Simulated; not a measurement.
**GeH₂ (triplet): correlated methods under varied settings at distance Ge1–H2 = 5.357 Å**

Aim: run GeH₂ (triplet) at one geometry under a spread of methods and options, and see what each costs and gives.

Method: the settings change from run to run; program: unnamed code, Gaussian basis.

21 further runs of the same task are left out: 17 that didn't finish, 4 set aside as unsound or not needed.

**1. The geometry**

The geometry derives from a PBE0/def2-TZVP stationary point (not a proven minimum). One bond is set to the value named and the two fragments are kept rigid. No spin-orbit coupling is included. The filled d shell of Ge may be among the frozen orbitals whatever the setting's name suggests; the logs give the count.

3 atoms, charge 0, spin multiplicity 3.

Atoms are counted from 1 here; the program's logs count them from 0.

Bond lengths: Ge1–H3 1.541 Å.

**2. CCSD(T)/def2-SVPD**

in.yaml

```yaml
crystal:
  periodic: [false, false, false]
  atoms:
    - {symbol: Ge, position_ang: [0.000000, -0.046535, 0.044632]}
    - {symbol: H, position_ang: [0.000000, 2.630406, -4.595566]}
    - {symbol: H, position_ang: [0.000000, 0.723284, 1.379033]}
basis:
  gaussian: {orbitals: def2-SVPD}
magnetization: {spin_polarized: true, initial_magnetization: 2}
hamiltonian: {xc: {name: PBE}}
correlation: {method: ccsd_t, electrons: outside_noble_gas}
scf: {lower_state_search: off}
```

Started as:

```bash
$ dft run in.yaml --threads 1 --pin off --events-out ev --progress --plain --max-ram 2393MiB
```

What it wrote (excerpt; [...] marks lines left out):

```text
Functional definition: PBE
  name "PBE"
  cite "Perdew, Burke & Ernzerhof, Phys. Rev. Lett. 77, 3865 (1996) doi:10.1103/PhysRevLett.77.3865"
  parent pbe
[...]
527 factors; integrals over basis functions are off by at most 1.3e-3 eV
[...]
mean field -56530.14169475 eV, -2077.4443897757 hartree, gradient 1.3e-6 eV, S^2 2.002616; 0 other end points of the search recorded, 0 dependent functions left out
14 core orbitals not correlated: weight in the atoms' cores, before any rotation towards them, 0.999 or more for the frozen orbitals, at most 0.000 for the correlated occupied ones
reference -56493.88515463 eV, -2076.1119865019 hartree; 4, 2 occupied and 36, 38 virtual orbitals, 527 factors
second order -1.83495620 eV of doubles, -0.13830837 eV of singles
cycle   1  -2.34641670 eV  change   -3.8e-1 eV  update   5.2e-2
[...]
cycle  10  -2.50653923 eV  change   -2.1e-6 eV  update   3.7e-6
perturbative correction -0.05189475 eV, -0.0019070970 hartree
Total energy: -56496.44358862 eV, -2076.2060072168 hartree
Checks for a lower state left out: stability, starts, cluster_reference, orbital_swaps, neighbouring_geometries, increment
```

It took 3.2 s on 1 thread of Arm Neoverse V1, shared host.

From the report: ⟨S²⟩ of the determinant 2.003 (pure triplet: 2.00); correlation -2.5584 eV; T1 0.020; largest double amplitude 0.07. The orbitals are Kohn-Sham ones, so correlation energy and T1 don't compare with those on Hartree-Fock orbitals.

**3. CASSCF(4,5)/def2-SVPD**

in.yaml

```yaml
crystal:
  periodic: [false, false, false]
  atoms:
    - {symbol: Ge, position_ang: [0.000000, -0.046535, 0.044632]}
    - {symbol: H, position_ang: [0.000000, 2.630406, -4.595566]}
    - {symbol: H, position_ang: [0.000000, 0.723284, 1.379033]}
basis:
  gaussian: {orbitals: def2-SVPD}
magnetization: {spin_polarized: false, initial_magnetization: 2}
correlation: {active_space: {window: {electrons: 4, orbitals: 5}, states: [{multiplicity: 3, weights: [1, 1, 1]}]}}
```

The command is unchanged.

What it wrote:

```text
Functional definition: HF
  name "HF"
  cite "Fock, Z. Phys. 61, 126 (1930) doi:10.1007/BF01340294"
  parent pbe
  exchange = exact_x
  correlation = 0
824 factors; integrals over basis functions are off by at most 1.7e-7 eV
mean field evaluation 1: about -56493.7497 eV, gradient 7.2e0 eV
mean field evaluation 2: about -56493.7505 eV, gradient 7.2e0 eV
mean field evaluation 4: about -56494.2470 eV, gradient 1.3e0 eV
mean field evaluation 8: about -56494.2536 eV, gradient 1.6e-3 eV
mean field evaluation 16: about -56494.2529 eV, gradient 3.0e-4 eV
mean field evaluation 32: about -56494.2532 eV, gradient 5.4e-3 eV
mean field evaluation 64: about -56494.2529 eV, gradient 3.0e-4 eV
mean field -56494.25361448 eV, -2076.1255271518 hartree, gradient 2.8e-6 eV, S^2 2.000000; 6 other end points of the search recorded, 0 dependent functions left out
reference -56494.25361448 eV, -2076.1255271518 hartree; 18, 16 occupied and 36, 38 virtual orbitals, 824 factors
state -56494.63039204 eV, -2076.1393734715 hartree
state -56494.62956352 eV, -2076.1393430241 hartree
state -56493.09874225 eV, -2076.0830863799 hartree
Total energy: -56494.11956594 eV, -2076.1206009585 hartree
```

Run time: 4.7 s. Hardware: 1 thread of Arm Neoverse V1, shared host.

From the report: 100 determinants; active occupations (of the averaged states) 1.63, 1.00, 0.68, 0.68, 0.01.

**4. HF/cc-pVDZ**

in.yaml

```yaml
crystal:
  periodic: [false, false, false]
  atoms:
    - {symbol: Ge, position_ang: [0.000000, -0.046535, 0.044632]}
    - {symbol: H, position_ang: [0.000000, 2.630406, -4.595566]}
    - {symbol: H, position_ang: [0.000000, 0.723284, 1.379033]}
basis:
  gaussian: {orbitals: cc-pVDZ}
magnetization: {spin_polarized: true, initial_magnetization: 2}
hamiltonian: {xc: hf}
output: {forces: true, orbitals: {seedname: orbitals}}
```

Launched as before.

What it wrote (excerpt; [...] marks lines left out):

```text
Functional definition: HF
  name "HF"
  cite "Fock, Z. Phys. 61, 126 (1930) doi:10.1007/BF01340294"
  parent pbe
[...]
413 factors; integrals over basis functions are off by at most 1.2e-3 eV
[...]
mean field -56500.66629478 eV, -2076.3611888061 hartree, gradient 1.1e-10 eV, S^2 2.011424; 6 other end points of the search recorded, 0 dependent functions left out
[...]
reference -56500.66629478 eV, -2076.3611888061 hartree; 18, 16 occupied and 19, 21 virtual orbitals, 413 factors
Total energy: -56500.66629478 eV, -2076.3611888061 hartree
Atom 0 at     0.000000    -0.046535     0.044632 Å, force     0.000000    -0.410811    -0.712457 eV/Å
Atom 1 at     0.000000     2.630406    -4.595566 Å, force    -0.000000    -0.000115     0.000217 eV/Å
Atom 2 at     0.000000     0.723284     1.379033 Å, force    -0.000000     0.410927     0.712240 eV/Å
Dipole moment:     0.000000     0.022232     0.038259 e Å
```

Wall time 1.7 s (1 thread of Arm Neoverse V1, shared host).

From the report: ⟨S²⟩ of the determinant 2.011 (pure triplet: 2.00).

**5. MP2 on ROHF/cc-pVDZ**

Changes to in.yaml since step 4:

```diff
@@ -8,4 +8,3 @@
   gaussian: {orbitals: cc-pVDZ}
-magnetization: {spin_polarized: true, initial_magnetization: 2}
-hamiltonian: {xc: hf}
-output: {forces: true, orbitals: {seedname: orbitals}}
+magnetization: {spin_polarized: false, initial_magnetization: 2}
+correlation: {method: mp2, electrons: valence}
```

Same command.

What it wrote (excerpt; [...] marks lines left out):

```text
Functional definition: HF
  name "HF"
  cite "Fock, Z. Phys. 61, 126 (1930) doi:10.1007/BF01340294"
  parent pbe
[...]
413 factors; integrals over basis functions are off by at most 1.2e-3 eV
[...]
mean field -56500.57120907 eV, -2076.3576944708 hartree, gradient 1.6e-10 eV, S^2 2.000000; 6 other end points of the search recorded, 0 dependent functions left out
[...]
9 core orbitals not correlated: weight in the atoms' cores, before any rotation towards them, 1.000 or more for the frozen orbitals, at most 0.000 for the correlated occupied ones
reference -56500.57120907 eV, -2076.3576944708 hartree; 9, 7 occupied and 19, 21 virtual orbitals, 413 factors
second order -2.13706948 eV of doubles, -0.05758537 eV of singles
Total energy: -56502.76586392 eV, -2076.4383465486 hartree
```

It took 3 s on 1 thread of Arm Neoverse V1, shared host.

**6. CISDT/def2-SVP**

Changes to in.yaml since step 5:

```diff
@@ -7,4 +7,4 @@
 basis:
-  gaussian: {orbitals: cc-pVDZ}
+  gaussian: {orbitals: def2-SVP}
 magnetization: {spin_polarized: false, initial_magnetization: 2}
-correlation: {method: mp2, electrons: valence}
+correlation: {active_space: {ras: {orbitals: [2, 2, 24], electrons: 6, max_holes: 3, max_particles: 3}, fixed_orbitals: true}}
```

Same command.

What it wrote:

```text
Functional definition: HF
  name "HF"
  cite "Fock, Z. Phys. 61, 126 (1930) doi:10.1007/BF01340294"
  parent pbe
  exchange = exact_x
  correlation = 0
420 factors; integrals over basis functions are off by at most 1.0e-3 eV
mean field evaluation 1: about -56493.7598 eV, gradient 7.2e0 eV
mean field evaluation 2: about -56493.7620 eV, gradient 7.2e0 eV
mean field evaluation 4: about -56494.2304 eV, gradient 1.3e0 eV
mean field evaluation 8: about -56494.2381 eV, gradient 1.4e-3 eV
mean field evaluation 16: about -56494.0451 eV, gradient 3.9e0 eV
mean field evaluation 32: about -56494.2379 eV, gradient 4.4e-4 eV
mean field evaluation 64: about -56494.2380 eV, gradient 2.3e-3 eV
mean field -56494.23811865 eV, -2076.1249576903 hartree, gradient 8.6e-10 eV, S^2 2.000000; 6 other end points of the search recorded, 0 dependent functions left out
reference -56494.23811865 eV, -2076.1249576903 hartree; 18, 16 occupied and 24, 26 virtual orbitals, 420 factors
state -56496.57194773 eV, -2076.2107243274 hartree
Total energy: -56496.57194773 eV, -2076.2107243274 hartree
```

Run time: 2.5 s. Hardware: 1 thread of Arm Neoverse V1, shared host.

From the report: 169,204 determinants.

**7. CISD/cc-pVDZ**

in.yaml

```yaml
crystal:
  periodic: [false, false, false]
  atoms:
    - {symbol: Ge, position_ang: [0.000000, -0.046535, 0.044632]}
    - {symbol: H, position_ang: [0.000000, 2.630406, -4.595566]}
    - {symbol: H, position_ang: [0.000000, 0.723284, 1.379033]}
basis:
  gaussian: {orbitals: cc-pVDZ}
magnetization: {spin_polarized: false, initial_magnetization: 2}
correlation: {active_space: {ras: {orbitals: [2, 2, 19], electrons: 6, max_holes: 2, max_particles: 2}, fixed_orbitals: true}}
accuracy: high
```

The command is unchanged.

What it wrote:

```text
Functional definition: HF
  name "HF"
  cite "Fock, Z. Phys. 61, 126 (1930) doi:10.1007/BF01340294"
  parent pbe
  exchange = exact_x
  correlation = 0
643 factors; integrals over basis functions are off by at most 4.6e-9 eV
mean field evaluation 1: about -56500.0845 eV, gradient 7.0e0 eV
mean field evaluation 2: about -56500.0898 eV, gradient 7.0e0 eV
mean field evaluation 4: about -56500.5635 eV, gradient 7.5e-1 eV
mean field evaluation 8: about -56500.5712 eV, gradient 9.7e-5 eV
mean field evaluation 16: about -56500.5723 eV, gradient 1.0e-1 eV
mean field evaluation 32: about -56500.5710 eV, gradient 9.3e-4 eV
mean field evaluation 64: about -56500.5712 eV, gradient 2.7e-2 eV
mean field -56500.57124820 eV, -2076.3576959085 hartree, gradient 1.1e-8 eV, S^2 2.000000; 6 other end points of the search recorded, 0 dependent functions left out
reference -56500.57124820 eV, -2076.3576959085 hartree; 18, 16 occupied and 19, 21 virtual orbitals, 643 factors
state -56502.83243638 eV, -2076.4407930417 hartree
Total energy: -56502.83243638 eV, -2076.4407930417 hartree
```

It took 1.8 s on 1 thread of Arm Neoverse V1, shared host.

From the report: 7,532 determinants.

**8. NEVPT2(4,8)/cc-pVDZ**

in.yaml

```yaml
crystal:
  periodic: [false, false, false]
  atoms:
    - {symbol: Ge, position_ang: [0.000000, -0.046535, 0.044632]}
    - {symbol: H, position_ang: [0.000000, 2.630406, -4.595566]}
    - {symbol: H, position_ang: [0.000000, 0.723284, 1.379033]}
basis:
  gaussian: {orbitals: cc-pVDZ, point_charges: [{charge: -1.00, position_ang: [3.437, 0.164, 0.315]}]}
magnetization: {spin_polarized: false, initial_magnetization: 2}
correlation: {method: sc_nevpt2, electrons: valence, active_space: {window: {electrons: 4, orbitals: 8}}}
accuracy: high
```

Same command.

What it wrote:

```text
Functional definition: HF
  name "HF"
  cite "Fock, Z. Phys. 61, 126 (1930) doi:10.1007/BF01340294"
  parent pbe
  exchange = exact_x
  correlation = 0
643 factors; integrals over basis functions are off by at most 4.6e-9 eV
mean field evaluation 1: about -56500.5736 eV, gradient 7.2e0 eV
mean field evaluation 2: about -56500.5789 eV, gradient 7.2e0 eV
mean field evaluation 4: about -56500.9137 eV, gradient 3.5e0 eV
mean field evaluation 8: about -56501.1217 eV, gradient 8.7e-2 eV
mean field evaluation 16: about -56500.8640 eV, gradient 1.1e0 eV
mean field evaluation 32: about -56500.6126 eV, gradient 2.2e-3 eV
mean field -56501.12178317 eV, -2076.3779276958 hartree, gradient 3.0e-8 eV, S^2 2.000000; 4 other end points of the search recorded, 0 dependent functions left out
reference -56501.12178317 eV, -2076.3779276958 hartree; 18, 16 occupied and 19, 21 virtual orbitals, 643 factors
state -56502.16815298 eV, -2076.4163810767 hartree
state -56502.16815298 eV, -2076.4163810767 hartree; corrected -56503.53468928 eV, -2076.4666003597 hartree
Total energy: -56503.53468928 eV, -2076.4666003597 hartree
```

Run time: 4 s. Hardware: 1 thread of Arm Neoverse V1, shared host.

From the report: 784 determinants; active occupations 1.93, 1.00, 0.99, 0.05, 0.01, 0.01, 0.01, 0.01.

**9. MRCISD+Q(6,7)/cc-pVDZ**

in.yaml

```yaml
crystal:
  periodic: [false, false, false]
  atoms:
    - {symbol: Ge, position_ang: [0.000000, -0.046535, 0.044632]}
    - {symbol: H, position_ang: [0.000000, 2.630406, -4.595566]}
    - {symbol: H, position_ang: [0.000000, 0.723284, 1.379033]}
basis:
  gaussian: {orbitals: cc-pVDZ}
magnetization: {spin_polarized: false, initial_magnetization: 2}
hamiltonian: {pseudopotentials: {relativity: scalar}}
correlation: {method: fic_mrcisd_q, electrons: outside_noble_gas, active_space: {window: {electrons: 6, orbitals: 7}}}
```

The command is unchanged.

What it wrote (excerpt; [...] marks lines left out):

```text
Functional definition: HF
  name "HF"
  cite "Fock, Z. Phys. 61, 126 (1930) doi:10.1007/BF01340294"
  parent pbe
[...]
413 factors; integrals over basis functions are off by at most 1.2e-3 eV
[...]
mean field -56966.35112031 eV, -2093.4747904918 hartree, gradient 1.8e-6 eV, S^2 2.000000; 6 other end points of the search recorded, 0 dependent functions left out
reference -56966.35112031 eV, -2093.4747904918 hartree; 18, 16 occupied and 19, 21 virtual orbitals, 413 factors
state -56967.43021550 eV, -2093.5144465085 hartree
contracted CI cycle   1: correlation 0.00000000 eV, 0.0000000000 hartree, residual 7.58e0 eV
contracted CI cycle   2: correlation -1.19669624 eV, -0.0439777758 hartree, residual 1.57e0 eV
contracted CI cycle   3: correlation -1.24865370 eV, -0.0458871772 hartree, residual 3.60e-1 eV
[...]
contracted CI cycle   1: correlation 0.00000000 eV, 0.0000000000 hartree, residual 7.58e0 eV
contracted CI cycle   2: correlation -1.19670866 eV, -0.0439782320 hartree, residual 1.57e0 eV
contracted CI cycle   3: correlation -1.24866654 eV, -0.0458876488 hartree, residual 3.60e-1 eV
contracted CI cycle   4: correlation -1.25108021 eV, -0.0459763495 hartree, residual 9.16e-2 eV
contracted CI cycle   5: correlation -1.25122918 eV, -0.0459818242 hartree, residual 2.16e-2 eV
contracted CI cycle   6: correlation -1.25123805 eV, -0.0459821500 hartree, residual 5.51e-3 eV
contracted CI cycle   7: correlation -1.25123859 eV, -0.0459821701 hartree, residual 1.27e-3 eV
contracted CI cycle   8: correlation -1.25123862 eV, -0.0459821712 hartree, residual 3.35e-4 eV
state -56967.42994083 eV, -2093.5144364146 hartree; corrected -56968.72178627 eV, -2093.5619108588 hartree
state -56967.43021550 eV, -2093.5144465085 hartree; corrected -56968.72204781 eV, -2093.5619204704 hartree
Total energy: -56968.72204781 eV, -2093.5619204704 hartree
Relativity: scalar
```

Wall time 17 s (1 thread of Arm Neoverse V1, shared host).

From the report: 1,225 determinants; active occupations 1.98, 1.94, 1.00, 1.00, 0.05, 0.03, 0.01.

**10. BCCD on ROHF/cc-pVDZ**

in.yaml

```yaml
crystal:
  periodic: [false, false, false]
  atoms:
    - {symbol: Ge, position_ang: [0.000000, -0.046535, 0.044632]}
    - {symbol: H, position_ang: [0.000000, 2.630406, -4.595566]}
    - {symbol: H, position_ang: [0.000000, 0.723284, 1.379033]}
basis:
  gaussian: {orbitals: cc-pVDZ}
magnetization: {spin_polarized: false, initial_magnetization: 2}
correlation: {method: bccd, electrons: outside_noble_gas}
accuracy: high
scf: {lower_state_search: full}
output: {forces: true}
```

Launched as before.

What it wrote (excerpt; [...] marks lines left out):

```text
Functional definition: HF
  name "HF"
  cite "Fock, Z. Phys. 61, 126 (1930) doi:10.1007/BF01340294"
  parent pbe
[...]
643 factors; integrals over basis functions are off by at most 4.6e-9 eV
[...]
mean field -56500.57124820 eV, -2076.3576959085 hartree, gradient 1.1e-8 eV, S^2 2.000000; 11 other end points of the search recorded, 0 dependent functions left out
[...]
determinant -56500.57124820 eV, -2076.3576959085 hartree, with singles and doubles -56502.89220200 eV, -2076.4429893876 hartree
determinant -56500.57097671 eV, -2076.3576859315 hartree, with singles and doubles -56502.89195525 eV, -2076.4429803197 hartree
determinant -56500.57124820 eV, -2076.3576959085 hartree, with singles and doubles -56502.89223856 eV, -2076.4429907311 hartree
determinant -56500.57097671 eV, -2076.3576859315 hartree, with singles and doubles -56502.89199166 eV, -2076.4429816579 hartree
14 core orbitals not correlated: weight in the atoms' cores, before any rotation towards them, 1.000 or more for the frozen orbitals, at most 0.000 for the correlated occupied ones
reference -56500.57124820 eV, -2076.3576959085 hartree; 4, 2 occupied and 19, 21 virtual orbitals, 643 factors
second order -1.68953897 eV of doubles, -0.05496636 eV of singles
cycle   1  -2.32218123 eV  change   -1.2e-3 eV  update   1.6e-3
[...]
cycle  25  -2.32123589 eV  change  -7.4e-11 eV  update  4.6e-10
[...]
Total energy: -56502.89248409 eV, -2076.4429997543 hartree
Atom 0 at     0.000000    -0.046535     0.044632 Å, force     0.000000    -0.505627    -0.877358 eV/Å
Atom 1 at     0.000000     2.630406    -4.595566 Å, force     0.000000    -0.000262     0.000456 eV/Å
Atom 2 at     0.000000     0.723284     1.379033 Å, force    -0.000000     0.505890     0.876902 eV/Å
Dipole moment:    -0.000000     0.011272     0.019225 e Å
```

It took 6.5 s on 1 thread of Arm Neoverse V1, shared host.

From the report: correlation -2.3212 eV; largest double amplitude 0.07.

**11. All runs side by side**

Where basis and cores are those of an earlier FCI/cc-pVDZ run (-56502.9436 eV), and the state is the same kind, the miss against it is given.

```csv
level,correlated,functions,energy (eV),from FCI (meV),time
CCSD(T)/def2-SVPD (on PBE orbitals),outside noble gas,54,-56496.4436,,3.2 s
"CASSCF(4,5)/def2-SVPD (mean of several states)",,54,-56494.1196,,4.7 s
HF/cc-pVDZ,,37,-56500.6663,2277.4,1.7 s
MP2 on ROHF/cc-pVDZ,valence,37,-56502.7659,,3 s
CISDT/def2-SVP,outside noble gas,42,-56496.5719,,2.5 s
CISD/cc-pVDZ,outside noble gas,37,-56502.8324,111.2,1.8 s
"NEVPT2(4,8)/cc-pVDZ (beside a point charge)",valence,37,-56503.5347,,4 s
"MRCISD+Q(6,7)/cc-pVDZ (relativity set)",outside noble gas,37,-56968.7220,,17 s
BCCD on ROHF/cc-pVDZ,outside noble gas,37,-56502.8925,51.2,6.5 s
```

**12. Summary of results**

```
quantity                                         value
    runs                                             9
quickest                             HF/cc-pVDZ, 1.7 s
 slowest  MRCISD+Q(6,7)/cc-pVDZ (relativity set), 17 s
```

Total energies in different bases, with other cores or another treatment of relativity can't be set against each other. MRCISD+Q(6,7)/cc-pVDZ (relativity set) took 10 times as long as HF/cc-pVDZ; the jobs differ in more than the method. Among the correlated runs with a miss given, it spans +51 to +111 meV. Hartree-Fock, CASSCF and CASCI lack dynamic correlation by design.
